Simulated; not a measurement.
# H8OSSi3: single points with varied inputs, part 2 of 2

Gaussian basis; the settings change from run to run.

## (9) CAM-B3LYP/cc-pVTZ-DK

Set apart from the defaults: finite nuclei, the search for lower states set to light.

in.yaml

```yaml
crystal:
  periodic: [false, false, false]
  atoms:
    - {symbol: O, position_ang: [-0.494530, 0.439850, 1.847648]}
    - {symbol: Si, position_ang: [-0.348193, -0.433158, 0.447917]}
    - {symbol: Si, position_ang: [1.511070, -1.839398, 0.620724]}
    - {symbol: Si, position_ang: [-0.210135, 1.137857, -1.288003]}
    - {symbol: S, position_ang: [-1.585509, 2.702961, -0.717116]}
    - {symbol: H, position_ang: [-0.933872, 1.290540, 1.744408]}
    - {symbol: H, position_ang: [-1.571070, -1.254833, 0.186331]}
    - {symbol: H, position_ang: [1.617815, -2.624979, -0.640007]}
    - {symbol: H, position_ang: [1.381868, -2.782510, 1.763235]}
    - {symbol: H, position_ang: [2.751111, -1.036181, 0.788586]}
    - {symbol: H, position_ang: [-0.523280, 0.610679, -2.643509]}
    - {symbol: H, position_ang: [1.100741, 1.836682, -1.329759]}
    - {symbol: H, position_ang: [-2.675717, 1.917689, -0.765757]}
basis:
  gaussian: {orbitals: cc-pVTZ-DK, nuclear_model: gaussian}
hamiltonian: {xc: {name: CAM-B3LYP}}
scf: {lower_state_search: light}
output: {forces: true}
```

Launch:

```console
$ dft run in.yaml --threads 4 --pin off --events-out ev --progress --plain --max-ram 10444MiB
```

Standard output, shortened:

```text
Functional definition: CAM-B3LYP
  name "CAM-B3LYP"
  cite "Yanai, Tew & Handy, Chem. Phys. Lett. 393, 51 (2004) doi:10.1016/j.cplett.2004.06.011"
  cite "Iikura, Tsuneda, Yanai & Hirao, J. Chem. Phys. 115, 3540 (2001) doi:10.1063/1.1383587"
  cite "Becke, Phys. Rev. A 38, 3098 (1988) doi:10.1103/PhysRevA.38.3098"
  cite "Lee, Yang & Parr, Phys. Rev. B 37, 785 (1988) doi:10.1103/PhysRevB.37.785"
  cite "Vosko, Wilk & Nusair, Can. J. Phys. 58, 1200 (1980) doi:10.1139/p80-159"
[...]
  # Exact exchange under (alpha + beta erf(omega r))/r, Becke's under what is left of 1/r.
[...]
1788 factors; their error is unknown
429 factors; integrals over basis functions are off by at most 1.5e-5 eV
[...]
mean field -36730.39052349 eV, -1349.8169549855 hartree, gradient 4.2e-5 eV, S^2 0.000000; 0 other end points of the search recorded, 0 dependent functions left out
[...]
Atom 3 at    -0.210135     1.137857    -1.288003 Å, force     0.160775    -0.041837    -0.114681 eV/Å
Atom 4 at    -1.585509     2.702961    -0.717116 Å, force    -0.133437     0.066399    -0.006549 eV/Å
Atom 5 at    -0.933872     1.290540     1.744408 Å, force     0.016444    -0.025821     0.075599 eV/Å
Atom 6 at    -1.571070    -1.254833     0.186331 Å, force     0.076505     0.053779     0.028266 eV/Å
Atom 7 at     1.617815    -2.624979    -0.640007 Å, force     0.003651     0.048787     0.090872 eV/Å
Atom 8 at     1.381868    -2.782510     1.763235 Å, force     0.015762     0.067447    -0.086663 eV/Å
Atom 9 at     2.751111    -1.036181     0.788586 Å, force    -0.081862    -0.065503    -0.011939 eV/Å
Atom 10 at    -0.523280     0.610679    -2.643509 Å, force     0.020683     0.042830     0.096705 eV/Å
Atom 11 at     1.100741     1.836682    -1.329759 Å, force    -0.086347    -0.057354    -0.011489 eV/Å
Atom 12 at    -2.675717     1.917689    -0.765757 Å, force     0.005021     0.054974     0.006970 eV/Å
Dipole moment:    -0.104895    -0.073654    -0.173910 e Å
```

It took 10 s on 4 threads of Intel Xeon at 2.60GHz, shared host; peak memory 1.2 GiB.

Largest force 0.258 eV/Å, dipole 1.04 D.

## (10) PBEsol/aug-pcseg-2

in.yaml: that of step 9 with these lines changed.

```diff
@@ -17,5 +17,4 @@
 basis:
-  gaussian: {orbitals: cc-pVTZ-DK, nuclear_model: gaussian}
-hamiltonian: {xc: {name: CAM-B3LYP}}
-scf: {lower_state_search: light}
+  gaussian: {orbitals: aug-pcseg-2}
+hamiltonian: {xc: {name: PBEsol}}
 output: {forces: true}
```

Launched as before.

Standard output, shortened:

```text
Functional definition: PBEsol
  name "PBEsol"
  cite "Perdew et al., Phys. Rev. Lett. 100, 136406 (2008) doi:10.1103/PhysRevLett.100.136406"
  cite "Perdew, Burke & Ernzerhof, Phys. Rev. Lett. 77, 3865 (1996) doi:10.1103/PhysRevLett.77.3865"
  parent pbesol
[...]
2015 factors; their error is unknown
[...]
mean field -36562.41216914 eV, -1343.6438643227 hartree, gradient 1.7e-5 eV, S^2 0.000000; 0 other end points of the search recorded, 0 dependent functions left out
[...]
reference -36562.41226055 eV, -1343.6438676819 hartree; 37, 37 occupied and 393, 393 virtual orbitals, 2015 factors
Total energy: -36562.41226055 eV, -1343.6438676819 hartree
Atom 0 at    -0.494530     0.439850     1.847648 Å, force     0.235527    -0.362465     0.330596 eV/Å
Atom 1 at    -0.348193    -0.433158     0.447917 Å, force     0.195982    -0.036883    -0.202988 eV/Å
[...]
Atom 3 at    -0.210135     1.137857    -1.288003 Å, force    -0.094777    -0.114645     0.155879 eV/Å
Atom 4 at    -1.585509     2.702961    -0.717116 Å, force     0.229211     0.277291     0.064308 eV/Å
Atom 5 at    -0.933872     1.290540     1.744408 Å, force    -0.267149     0.533775    -0.086369 eV/Å
Atom 6 at    -1.571070    -1.254833     0.186331 Å, force    -0.177134    -0.127476    -0.042641 eV/Å
Atom 7 at     1.617815    -2.624979    -0.640007 Å, force     0.008680    -0.102878    -0.162743 eV/Å
Atom 8 at     1.381868    -2.782510     1.763235 Å, force    -0.013980    -0.133298     0.155384 eV/Å
Atom 9 at     2.751111    -1.036181     0.788586 Å, force     0.167100     0.103626     0.023367 eV/Å
Atom 10 at    -0.523280     0.610679    -2.643509 Å, force    -0.038717    -0.068677    -0.209642 eV/Å
Atom 11 at     1.100741     1.836682    -1.329759 Å, force     0.172971     0.114669    -0.005307 eV/Å
Atom 12 at    -2.675717     1.917689    -0.765757 Å, force    -0.267222    -0.205368    -0.013624 eV/Å
Dipole moment:    -0.112751    -0.047774    -0.174377 e Å
```

It took 11 s on 4 threads of Intel Xeon at 2.60GHz, shared host; peak memory 1.1 GiB.

Largest force 0.603 eV/Å, dipole 1.02 D.

## (11) All runs side by side

| level | charge | multiplicity | geometry | functions | energy (eV) | time |
| --- | --- | --- | --- | --- | --- | --- |
| HF/6-31++G** | 0 | 1 | shaken | 159 | -36567.525 | 1.4 s |
| B3LYP5/def2-TZVPD | 1 | 2 | relaxed | 287 | -36635.326 | 26 s |
| B2PLYP/x2c-TZVPPall | 0 | 1 | shaken, point charge | 311 | -36705.447 | 11 s |
| PBE0-DH/x2c-TZVPPall | 0 | 1 | relaxed | 311 | -36711.882 | 25 s |
| BLYP/cc-pVTZ-DK | 1 | 2 | scaled | 278 | -36718.859 | 13 s |
| PBE0/STO-3G | 0 | 1 | shaken | 49 | -36204.395 | 0.75 s |
| B2GP-PLYP/aug-cc-pVTZ | 0 | 1 | shaken | 430 | -36628.812 | 70 s |
| CAM-B3LYP/cc-pVTZ-DK | 0 | 1 | relaxed | 278 | -36730.391 | 10 s |
| PBEsol/aug-pcseg-2 | 0 | 1 | relaxed | 430 | -36562.412 | 11 s |

## (12) Outcome

What follows sums up all 2 parts.

| quantity | value |
| --- | --- |
| runs | 9 |
| quickest | PBE0/STO-3G, 0.75 s |
| slowest | B2GP-PLYP/aug-cc-pVTZ, 70 s |
| spread of total energies, same state and geometry | 168.0 eV |
| dipole, same state and geometry | 1.02 to 1.06 D |

What this shows: Run time spans a factor of 93, from PBE0/STO-3G to B2GP-PLYP/aug-cc-pVTZ. The jobs differ in tasks and options as well as level. Some of these runs are scalar-relativistic and others not, which shifts the totals of all-electron atoms past neon by several eV an atom and more; core potentials, where a basis has them, take the core out of the total altogether. At the PBE0-D4/def2-TZVP geometry and in the same state, the sound runs without point charges leave forces up to 0.60 eV/Å (PBEsol/aug-pcseg-2), against 5.6 eV/Å where the atoms were moved. At that geometry and state the dipole changes by 4 % between the lowest and highest value.
